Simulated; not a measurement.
# ZrN+ (triplet): PBE, BLYP, r2SCAN, B97M-V, PBE0, B3LYP, wB97M-V, B2PLYP over vertical gaps between states, def2-QZVPP

Aim: run ZrN+ (triplet) with these functionals over vertical gaps between states, and hold them against the top wave-function level at the same points.

Method: def2-QZVPP, all electrons in the functionals, frozen cores in the correlation of double hybrids and RPA; program: unnamed code, Gaussian basis.

The runs, in order: PBE, BLYP, r2SCAN, B97M-V, PBE0, B3LYP, wB97M-V, B2PLYP, at charge 1, triplet; charge 1, singlet; charge 1, quintet.

2 further runs of the same task are left out: 2 set aside as unsound or not needed. Runs told in other sessions of the task aren't counted.

### 1 The system

The geometry is a PBE0/def2-TZVP stationary point (not a proven minimum). No spin-orbit coupling is included. Elements past krypton take def2 core potentials.

2 atoms, charge 1, spin multiplicity 3.

Atoms are counted from 1 here; the program's logs count them from 0.

Bond lengths: Zr1–N2 1.735 Å.

No dispersion term is added; B97M-V, wB97M-V hold VV10 nonlocal correlation. B3LYP takes the VWN-RPA correlation.

The geometry shown and the zero of energy belong to the point charge 1, triplet. The yardstick, UCCSD(T), and other wave-function levels (R restricted, U unrestricted, valence and pair active spaces) come from earlier runs.

### 2 PBE, charge 1, triplet

Input file in.yaml:

```yaml
crystal:
  periodic: [false, false, false]
  atoms:
    - {symbol: Zr, position_ang: [0.000000, 0.000000, 0.000000]}
    - {symbol: N, position_ang: [0.000000, 0.000000, 1.735000]}
basis:
  gaussian: {orbitals: "def2-QZVPP.json"}
total_charge: 1
magnetization: {spin_polarized: true, initial_magnetization: 2}
hamiltonian: {xc: {name: PBE}}
output: {orbitals: {seedname: orbitals}}
```

The run is started by

```bash
dft run in.yaml --threads 2 --pin off --events-out ev --progress --plain --max-ram 24576MiB --backend cuda --devices 0, --max-vram 18GiB
```

The program printed:

```text
Functional definition: PBE
  name "PBE"
  cite "Perdew, Burke & Ernzerhof, Phys. Rev. Lett. 77, 3865 (1996) doi:10.1103/PhysRevLett.77.3865"
  parent pbe
  parameter kappa = 0.804
  parameter beta = 0.06672455060314922
  exchange = pbe_x(kappa = kappa, mu = beta*pi^2/3)
  correlation = pbe_c(beta = beta)
541 factors; their error is unknown
mean field evaluation 1: about -2729.2985 eV, gradient 8.3e1 eV
mean field evaluation 2: about -2492.7250 eV, gradient 1.5e2 eV
mean field evaluation 4: about -2754.1520 eV, gradient 3.2e1 eV
mean field evaluation 8: about -2758.5581 eV, gradient 1.3e-1 eV
mean field evaluation 16: about -2758.5568 eV, gradient 1.4e-3 eV
mean field evaluation 32: about -2757.8459 eV, gradient 7.8e0 eV
mean field evaluation 64: about -2758.1490 eV, gradient 9.9e-2 eV
mean field evaluation 96: about -2758.0991 eV, gradient 6.5e0 eV
mean field -2758.55678450 eV, -101.3750920133 hartree, gradient 5.1e-6 eV, S^2 2.003075; 12 other end points of the search recorded, 0 dependent functions left out
reference -2758.55682699 eV, -101.3750935748 hartree; 10, 8 occupied and 128, 130 virtual orbitals, 541 factors
Total energy: -2758.55682699 eV, -101.3750935748 hartree
```

Wall time 9.5 s (1 × H100 (card shared with other runs) with 2 threads of AMD EPYC 7R13, shared host); peak host memory 0.79 GiB.

From the report: ⟨S²⟩ of the determinant 2.003 (pure triplet: 2.00).

### 3 PBE, charge 1, singlet

Changes to in.yaml since step 2:

```diff
@@ -8,3 +8,3 @@
 total_charge: 1
-magnetization: {spin_polarized: true, initial_magnetization: 2}
+magnetization: {spin_polarized: true, initial_magnetization: 0}
 hamiltonian: {xc: {name: PBE}}
```

Same command.

The program printed:

```text
Functional definition: PBE
  name "PBE"
  cite "Perdew, Burke & Ernzerhof, Phys. Rev. Lett. 77, 3865 (1996) doi:10.1103/PhysRevLett.77.3865"
  parent pbe
  parameter kappa = 0.804
  parameter beta = 0.06672455060314922
  exchange = pbe_x(kappa = kappa, mu = beta*pi^2/3)
  correlation = pbe_c(beta = beta)
541 factors; their error is unknown
mean field evaluation 1: about -2702.5507 eV, gradient 1.2e2 eV
mean field evaluation 2: about -2434.8373 eV, gradient 1.6e2 eV
mean field evaluation 4: about -2749.7563 eV, gradient 5.5e1 eV
mean field evaluation 8: about -2760.0323 eV, gradient 8.1e0 eV
mean field evaluation 16: about -2760.2991 eV, gradient 1.5e-4 eV
mean field evaluation 32: about -2759.7221 eV, gradient 2.2e0 eV
mean field -2760.29913273 eV, -101.4391221297 hartree, gradient 1.5e-5 eV, S^2 0.000000; 4 other end points of the search recorded, 0 dependent functions left out
reference -2760.29917216 eV, -101.4391235788 hartree; 9, 9 occupied and 129, 129 virtual orbitals, 541 factors
Total energy: -2760.29917216 eV, -101.4391235788 hartree
```

Run time: 4.6 s. Hardware: 1 × H100 (card shared with other runs) with 2 threads of AMD EPYC 7R13, shared host; peak host memory 0.8 GiB.

From the report: ⟨S²⟩ of the determinant 0.000 (pure singlet: 0.00).

From charge 1, triplet: -40.2 kcal/mol.

### 4 PBE, charge 1, quintet

Changes to in.yaml since step 3:

```diff
@@ -8,3 +8,3 @@
 total_charge: 1
-magnetization: {spin_polarized: true, initial_magnetization: 0}
+magnetization: {spin_polarized: true, initial_magnetization: 4}
 hamiltonian: {xc: {name: PBE}}
```

Launched as before.

The program printed, cut to the lines that bear on the results:

```text
Functional definition: PBE
  name "PBE"
  cite "Perdew, Burke & Ernzerhof, Phys. Rev. Lett. 77, 3865 (1996) doi:10.1103/PhysRevLett.77.3865"
  parent pbe
[...]
541 factors; their error is unknown
[...]
mean field -2755.49489425 eV, -101.2625696221 hartree, gradient 3.5e-6 eV, S^2 6.003402; 13 other end points of the search recorded, 0 dependent functions left out
reference -2755.49494137 eV, -101.2625713537 hartree; 11, 7 occupied and 127, 131 virtual orbitals, 541 factors
Total energy: -2755.49494137 eV, -101.2625713537 hartree
```

Run time: 13 s. Hardware: 1 × H100 (card shared with other runs) with 2 threads of AMD EPYC 7R13, shared host; peak host memory 0.78 GiB.

From the report: ⟨S²⟩ of the determinant 6.003 (pure quintet: 6.00).

From charge 1, triplet: +70.6 kcal/mol.

### 5 BLYP, charge 1, triplet

Changes to in.yaml since step 4:

```diff
@@ -8,4 +8,3 @@
 total_charge: 1
-magnetization: {spin_polarized: true, initial_magnetization: 4}
-hamiltonian: {xc: {name: PBE}}
-output: {orbitals: {seedname: orbitals}}
+magnetization: {spin_polarized: true, initial_magnetization: 2}
+hamiltonian: {xc: {name: BLYP}}
```

Launched as before.

The program printed, cut to the lines that bear on the results:

```text
Functional definition: BLYP
  name "BLYP"
  cite "Becke, Phys. Rev. A 38, 3098 (1988) doi:10.1103/PhysRevA.38.3098"
  cite "Lee, Yang & Parr, Phys. Rev. B 37, 785 (1988) doi:10.1103/PhysRevB.37.785"
[...]
541 factors; their error is unknown
[...]
mean field -2759.03090025 eV, -101.3925154457 hartree, gradient 4.3e-6 eV, S^2 2.002798; 12 other end points of the search recorded, 0 dependent functions left out
reference -2759.03117183 eV, -101.3925254262 hartree; 10, 8 occupied and 128, 130 virtual orbitals, 541 factors
Total energy: -2759.03117183 eV, -101.3925254262 hartree
```

It took 9.5 s on 1 × H100 (card shared with other runs) with 2 threads of AMD EPYC 7R13, shared host; peak host memory 0.8 GiB.

From the report: ⟨S²⟩ of the determinant 2.003 (pure triplet: 2.00).

### 6 BLYP, charge 1, singlet

Changes to in.yaml since step 5:

```diff
@@ -8,3 +8,3 @@
 total_charge: 1
-magnetization: {spin_polarized: true, initial_magnetization: 2}
+magnetization: {spin_polarized: true, initial_magnetization: 0}
 hamiltonian: {xc: {name: BLYP}}
```

The command is unchanged.

The program printed:

```text
Functional definition: BLYP
  name "BLYP"
  cite "Becke, Phys. Rev. A 38, 3098 (1988) doi:10.1103/PhysRevA.38.3098"
  cite "Lee, Yang & Parr, Phys. Rev. B 37, 785 (1988) doi:10.1103/PhysRevB.37.785"
  parameter beta = 0.0042
  parameter a = 0.04918
  parameter b = 0.132
  parameter c = 0.2533
  parameter d = 0.349
  exchange = b88_x(beta = beta)
  correlation = lyp_c(a = a, b = b, c = c, d = d)
541 factors; their error is unknown
mean field evaluation 1: about -2700.3518 eV, gradient 1.2e2 eV
mean field evaluation 2: about -2437.1317 eV, gradient 1.6e2 eV
mean field evaluation 4: about -2727.7431 eV, gradient 9.1e1 eV
mean field evaluation 8: about -2746.6045 eV, gradient 6.2e1 eV
mean field evaluation 16: about -2760.7472 eV, gradient 1.7e-5 eV
mean field evaluation 32: about -2760.7322 eV, gradient 1.0e0 eV
mean field -2760.74719858 eV, -101.4555882462 hartree, gradient 1.7e-5 eV, S^2 0.000000; 5 other end points of the search recorded, 0 dependent functions left out
reference -2760.74747179 eV, -101.4555982863 hartree; 9, 9 occupied and 129, 129 virtual orbitals, 541 factors
Total energy: -2760.74747179 eV, -101.4555982863 hartree
```

It took 5.5 s on 1 × H100 (card shared with other runs) with 2 threads of AMD EPYC 7R13, shared host; peak host memory 0.79 GiB.

From the report: ⟨S²⟩ of the determinant 0.000 (pure singlet: 0.00).

From charge 1, triplet: -39.6 kcal/mol.

### 7 BLYP, charge 1, quintet

Changes to in.yaml since step 6:

```diff
@@ -8,3 +8,3 @@
 total_charge: 1
-magnetization: {spin_polarized: true, initial_magnetization: 0}
+magnetization: {spin_polarized: true, initial_magnetization: 4}
 hamiltonian: {xc: {name: BLYP}}
```

The command is unchanged.

The program printed, cut to the lines that bear on the results:

```text
Functional definition: BLYP
  name "BLYP"
  cite "Becke, Phys. Rev. A 38, 3098 (1988) doi:10.1103/PhysRevA.38.3098"
  cite "Lee, Yang & Parr, Phys. Rev. B 37, 785 (1988) doi:10.1103/PhysRevB.37.785"
[...]
541 factors; their error is unknown
[...]
mean field -2755.96111573 eV, -101.2797029455 hartree, gradient 1.3e-6 eV, S^2 6.003553; 13 other end points of the search recorded, 0 dependent functions left out
reference -2755.96137561 eV, -101.2797124961 hartree; 11, 7 occupied and 127, 131 virtual orbitals, 541 factors
Total energy: -2755.96137561 eV, -101.2797124961 hartree
```

It took 14 s on 1 × H100 (card shared with other runs) with 2 threads of AMD EPYC 7R13, shared host; peak host memory 0.78 GiB.

From the report: ⟨S²⟩ of the determinant 6.004 (pure quintet: 6.00).

From charge 1, triplet: +70.8 kcal/mol.

### 8 r2SCAN, charge 1, triplet

Changes to in.yaml since step 7:

```diff
@@ -8,3 +8,3 @@
 total_charge: 1
-magnetization: {spin_polarized: true, initial_magnetization: 4}
-hamiltonian: {xc: {name: BLYP}}
+magnetization: {spin_polarized: true, initial_magnetization: 2}
+hamiltonian: {xc: {name: r2SCAN}}
```

The command is unchanged.

The program printed, cut to the lines that bear on the results:

```text
Functional definition: r2SCAN
  name "r2SCAN"
  cite "Furness, Kaplan, Ning, Perdew & Sun, J. Phys. Chem. Lett. 11, 8208 (2020) doi:10.1021/acs.jpclett.0c02405"
  cite "Furness, Kaplan, Ning, Perdew & Sun, J. Phys. Chem. Lett. 11, 9248 (2020) doi:10.1021/acs.jpclett.0c03077"
  parent r2scan
[...]
541 factors; their error is unknown
[...]
mean field -2759.73222550 eV, -101.4182886735 hartree, gradient 1.7e-5 eV, S^2 2.006533; 11 other end points of the search recorded, 0 dependent functions left out
reference -2759.73224117 eV, -101.4182892492 hartree; 10, 8 occupied and 128, 130 virtual orbitals, 541 factors
Total energy: -2759.73224117 eV, -101.4182892492 hartree
```

Run time: 9.5 s. Hardware: 1 × H100 (card shared with other runs) with 2 threads of AMD EPYC 7R13, shared host; peak host memory 0.82 GiB.

From the report: ⟨S²⟩ of the determinant 2.007 (pure triplet: 2.00).

### 9 r2SCAN, charge 1, singlet

Changes to in.yaml since step 8:

```diff
@@ -8,3 +8,3 @@
 total_charge: 1
-magnetization: {spin_polarized: true, initial_magnetization: 2}
+magnetization: {spin_polarized: true, initial_magnetization: 0}
 hamiltonian: {xc: {name: r2SCAN}}
```

Same command.

The program printed:

```text
Functional definition: r2SCAN
  name "r2SCAN"
  cite "Furness, Kaplan, Ning, Perdew & Sun, J. Phys. Chem. Lett. 11, 8208 (2020) doi:10.1021/acs.jpclett.0c02405"
  cite "Furness, Kaplan, Ning, Perdew & Sun, J. Phys. Chem. Lett. 11, 9248 (2020) doi:10.1021/acs.jpclett.0c03077"
  parent r2scan
  parameter k0 = 0.174
  parameter k1 = 0.065
  parameter a1 = 4.9479
  exchange = r2scan_x(k0 = k0, k1 = k1, a1 = a1)
  correlation = r2scan_c
541 factors; their error is unknown
mean field evaluation 1: about -2709.3667 eV, gradient 1.1e2 eV
mean field evaluation 2: about -2439.6049 eV, gradient 1.6e2 eV
mean field evaluation 4: about -2760.1324 eV, gradient 1.8e1 eV
mean field evaluation 8: about -2761.1143 eV, gradient 3.5e-1 eV
mean field evaluation 16: about -2761.1157 eV, gradient 6.0e-5 eV
mean field -2761.11573015 eV, -101.4691315315 hartree, gradient 6.0e-5 eV, S^2 0.000000; 0 other end points of the search recorded, 0 dependent functions left out
reference -2761.11574499 eV, -101.4691320770 hartree; 9, 9 occupied and 129, 129 virtual orbitals, 541 factors
Total energy: -2761.11574499 eV, -101.4691320770 hartree
```

It took 5.5 s on 1 × H100 (card shared with other runs) with 2 threads of AMD EPYC 7R13, shared host; peak host memory 0.81 GiB.

From the report: ⟨S²⟩ of the determinant 0.000 (pure singlet: 0.00).

From charge 1, triplet: -31.9 kcal/mol.

### 10 r2SCAN, charge 1, quintet

Changes to in.yaml since step 9:

```diff
@@ -8,3 +8,3 @@
 total_charge: 1
-magnetization: {spin_polarized: true, initial_magnetization: 0}
+magnetization: {spin_polarized: true, initial_magnetization: 4}
 hamiltonian: {xc: {name: r2SCAN}}
```

Launched as before.

The program printed, cut to the lines that bear on the results:

```text
Functional definition: r2SCAN
  name "r2SCAN"
  cite "Furness, Kaplan, Ning, Perdew & Sun, J. Phys. Chem. Lett. 11, 8208 (2020) doi:10.1021/acs.jpclett.0c02405"
  cite "Furness, Kaplan, Ning, Perdew & Sun, J. Phys. Chem. Lett. 11, 9248 (2020) doi:10.1021/acs.jpclett.0c03077"
  parent r2scan
[...]
541 factors; their error is unknown
[...]
mean field -2756.92645091 eV, -101.3151783589 hartree, gradient 5.1e-6 eV, S^2 6.006865; 10 other end points of the search recorded, 0 dependent functions left out
reference -2756.92646840 eV, -101.3151790017 hartree; 11, 7 occupied and 127, 131 virtual orbitals, 541 factors
Total energy: -2756.92646840 eV, -101.3151790017 hartree
```

Run time: 15 s. Hardware: 1 × H100 (card shared with other runs) with 2 threads of AMD EPYC 7R13, shared host; peak host memory 0.83 GiB.

From the report: ⟨S²⟩ of the determinant 6.007 (pure quintet: 6.00).

From charge 1, triplet: +64.7 kcal/mol.

### 11 B97M-V, charge 1, triplet

Changes to in.yaml since step 10:

```diff
@@ -8,3 +8,3 @@
 total_charge: 1
-magnetization: {spin_polarized: true, initial_magnetization: 4}
-hamiltonian: {xc: {name: r2SCAN}}
+magnetization: {spin_polarized: true, initial_magnetization: 2}
+hamiltonian: {xc: {name: B97M-V}}
```

Launched as before.

The program printed, cut to the lines that bear on the results:

```text
Functional definition: B97M-V
  name "B97M-V"
  cite "Mardirossian & Head-Gordon, J. Chem. Phys. 142, 074111 (2015) doi:10.1063/1.4907719"
  cite "Becke, J. Chem. Phys. 107, 8554 (1997) doi:10.1063/1.475007"
  cite "Vydrov & Van Voorhis, J. Chem. Phys. 133, 244103 (2010) doi:10.1063/1.3521275"
  # Of w^i u^j: cxij and so on, Table III.
[...]
  gx(w, u) = cx00 + cx01*u + cx02*u^2 + (cx10 + cx11*u)*w
  gss(w, u) = css00 + css02*u^2 + css10*w + (css32*w^3 + css42*w^4)*u^2
  gos(w, u) = cos00 + cos01*u + cos03*u^3 + cos10*w + cos32*w^3*u^2
[...]
      + integral(e_c_pw_mod_opposite_spin*gos(b97_w_opposite, b97_u_opposite)) + vv10(b, c)
541 factors; their error is unknown
[...]
mean field -2759.78406343 eV, -101.4201936822 hartree, gradient 6.5e-6 eV, S^2 2.005615; 9 other end points of the search recorded, 0 dependent functions left out
reference -2759.78412375 eV, -101.4201958988 hartree; 10, 8 occupied and 128, 130 virtual orbitals, 541 factors
Total energy: -2759.78412375 eV, -101.4201958988 hartree
```

It took 16 s on 1 × H100 (card shared with other runs) with 2 threads of AMD EPYC 7R13, shared host; peak host memory 0.93 GiB.

From the report: ⟨S²⟩ of the determinant 2.006 (pure triplet: 2.00).

### 12 B97M-V, charge 1, singlet

Changes to in.yaml since step 11:

```diff
@@ -8,3 +8,3 @@
 total_charge: 1
-magnetization: {spin_polarized: true, initial_magnetization: 2}
+magnetization: {spin_polarized: true, initial_magnetization: 0}
 hamiltonian: {xc: {name: B97M-V}}
```

The command is unchanged.

The program printed, cut to the lines that bear on the results:

```text
Functional definition: B97M-V
  name "B97M-V"
  cite "Mardirossian & Head-Gordon, J. Chem. Phys. 142, 074111 (2015) doi:10.1063/1.4907719"
  cite "Becke, J. Chem. Phys. 107, 8554 (1997) doi:10.1063/1.475007"
  cite "Vydrov & Van Voorhis, J. Chem. Phys. 133, 244103 (2010) doi:10.1063/1.3521275"
  # Of w^i u^j: cxij and so on, Table III.
[...]
  gx(w, u) = cx00 + cx01*u + cx02*u^2 + (cx10 + cx11*u)*w
  gss(w, u) = css00 + css02*u^2 + css10*w + (css32*w^3 + css42*w^4)*u^2
  gos(w, u) = cos00 + cos01*u + cos03*u^3 + cos10*w + cos32*w^3*u^2
[...]
      + integral(e_c_pw_mod_opposite_spin*gos(b97_w_opposite, b97_u_opposite)) + vv10(b, c)
541 factors; their error is unknown
[...]
mean field -2761.21246105 eV, -101.4726863267 hartree, gradient 3.8e-6 eV, S^2 0.000000; 0 other end points of the search recorded, 0 dependent functions left out
reference -2761.21251842 eV, -101.4726884350 hartree; 9, 9 occupied and 129, 129 virtual orbitals, 541 factors
Total energy: -2761.21251842 eV, -101.4726884350 hartree
```

Run time: 4.4 s. Hardware: 1 × H100 (card shared with other runs) with 2 threads of AMD EPYC 7R13, shared host; peak host memory 0.9 GiB.

From the report: ⟨S²⟩ of the determinant 0.000 (pure singlet: 0.00).

From charge 1, triplet: -32.9 kcal/mol.

### 13 B97M-V, charge 1, quintet

Changes to in.yaml since step 12:

```diff
@@ -8,3 +8,3 @@
 total_charge: 1
-magnetization: {spin_polarized: true, initial_magnetization: 0}
+magnetization: {spin_polarized: true, initial_magnetization: 4}
 hamiltonian: {xc: {name: B97M-V}}
```

Launched as before.

The program printed, cut to the lines that bear on the results:

```text
Functional definition: B97M-V
  name "B97M-V"
  cite "Mardirossian & Head-Gordon, J. Chem. Phys. 142, 074111 (2015) doi:10.1063/1.4907719"
  cite "Becke, J. Chem. Phys. 107, 8554 (1997) doi:10.1063/1.475007"
  cite "Vydrov & Van Voorhis, J. Chem. Phys. 133, 244103 (2010) doi:10.1063/1.3521275"
  # Of w^i u^j: cxij and so on, Table III.
[...]
  gx(w, u) = cx00 + cx01*u + cx02*u^2 + (cx10 + cx11*u)*w
  gss(w, u) = css00 + css02*u^2 + css10*w + (css32*w^3 + css42*w^4)*u^2
  gos(w, u) = cos00 + cos01*u + cos03*u^3 + cos10*w + cos32*w^3*u^2
[...]
      + integral(e_c_pw_mod_opposite_spin*gos(b97_w_opposite, b97_u_opposite)) + vv10(b, c)
541 factors; their error is unknown
[...]
mean field -2757.02006425 eV, -101.3186185857 hartree, gradient 6.8e-6 eV, S^2 6.006321; 11 other end points of the search recorded, 0 dependent functions left out
reference -2757.02013081 eV, -101.3186210318 hartree; 11, 7 occupied and 127, 131 virtual orbitals, 541 factors
Total energy: -2757.02013081 eV, -101.3186210318 hartree
```

Wall time 31 s (1 × H100 (card shared with other runs) with 2 threads of AMD EPYC 7R13, shared host); peak host memory 0.9 GiB.

From the report: ⟨S²⟩ of the determinant 6.006 (pure quintet: 6.00).

From charge 1, triplet: +63.7 kcal/mol.

### 14 PBE0, charge 1, triplet

Changes to in.yaml since step 13:

```diff
@@ -8,3 +8,4 @@
 total_charge: 1
-magnetization: {spin_polarized: true, initial_magnetization: 4}
-hamiltonian: {xc: {name: B97M-V}}
+magnetization: {spin_polarized: true, initial_magnetization: 2}
+hamiltonian: {xc: {name: PBE0}}
+output: {orbitals: {seedname: orbitals}}
```

The command is unchanged.

The program printed:

```text
Functional definition: PBE0
  name "PBE0"
  cite "Adamo & Barone, J. Chem. Phys. 110, 6158 (1999) doi:10.1063/1.478522"
  cite "Perdew, Burke & Ernzerhof, Phys. Rev. Lett. 77, 3865 (1996) doi:10.1103/PhysRevLett.77.3865"
  parent pbe
  parameter a = 0.25
  parameter kappa = 0.804
  parameter beta = 0.06672455060314922
  exchange = (1 - a)*pbe_x(kappa = kappa, mu = beta*pi^2/3) + a*exact_x
  correlation = pbe_c(beta = beta)
605 factors; their error is unknown
mean field evaluation 1: about -2731.4306 eV, gradient 7.6e1 eV
mean field evaluation 2: about -2523.9924 eV, gradient 1.6e2 eV
mean field evaluation 4: about -2756.5118 eV, gradient 1.4e1 eV
mean field evaluation 8: about -2757.4345 eV, gradient 3.0e-1 eV
mean field evaluation 16: about -2757.8237 eV, gradient 2.5e-1 eV
mean field evaluation 32: about -2757.7638 eV, gradient 4.5e-1 eV
mean field -2757.83681328 eV, -101.3486335590 hartree, gradient 5.2e-6 eV, S^2 2.004854; 2 other end points of the search recorded, 0 dependent functions left out
reference -2757.83684432 eV, -101.3486346998 hartree; 10, 8 occupied and 128, 130 virtual orbitals, 605 factors
Total energy: -2757.83684432 eV, -101.3486346998 hartree
```

Run time: 5.5 s. Hardware: 1 × H100 (card shared with other runs) with 2 threads of AMD EPYC 7R13, shared host; peak host memory 0.81 GiB.

From the report: ⟨S²⟩ of the determinant 2.005 (pure triplet: 2.00).

### 15 PBE0, charge 1, singlet

Changes to in.yaml since step 14:

```diff
@@ -8,3 +8,3 @@
 total_charge: 1
-magnetization: {spin_polarized: true, initial_magnetization: 2}
+magnetization: {spin_polarized: true, initial_magnetization: 0}
 hamiltonian: {xc: {name: PBE0}}
```

Launched as before.

The program printed:

```text
Functional definition: PBE0
  name "PBE0"
  cite "Adamo & Barone, J. Chem. Phys. 110, 6158 (1999) doi:10.1063/1.478522"
  cite "Perdew, Burke & Ernzerhof, Phys. Rev. Lett. 77, 3865 (1996) doi:10.1103/PhysRevLett.77.3865"
  parent pbe
  parameter a = 0.25
  parameter kappa = 0.804
  parameter beta = 0.06672455060314922
  exchange = (1 - a)*pbe_x(kappa = kappa, mu = beta*pi^2/3) + a*exact_x
  correlation = pbe_c(beta = beta)
605 factors; their error is unknown
mean field evaluation 1: about -2709.9133 eV, gradient 1.1e2 eV
mean field evaluation 2: about -2460.8881 eV, gradient 1.6e2 eV
mean field evaluation 4: about -2754.8582 eV, gradient 3.5e1 eV
mean field evaluation 8: about -2759.2509 eV, gradient 9.4e-1 eV
mean field evaluation 16: about -2759.2655 eV, gradient 7.9e-5 eV
mean field -2759.26545209 eV, -101.4011350670 hartree, gradient 8.0e-5 eV, S^2 0.000000; 0 other end points of the search recorded, 0 dependent functions left out
reference -2759.26548075 eV, -101.4011361201 hartree; 9, 9 occupied and 129, 129 virtual orbitals, 605 factors
Total energy: -2759.26548075 eV, -101.4011361201 hartree
```

Wall time 4.4 s (1 × H100 (card shared with other runs) with 2 threads of AMD EPYC 7R13, shared host); peak host memory 0.79 GiB.

From the report: ⟨S²⟩ of the determinant 0.000 (pure singlet: 0.00).

From charge 1, triplet: -32.9 kcal/mol.

(Continued in part 2 of 2.)
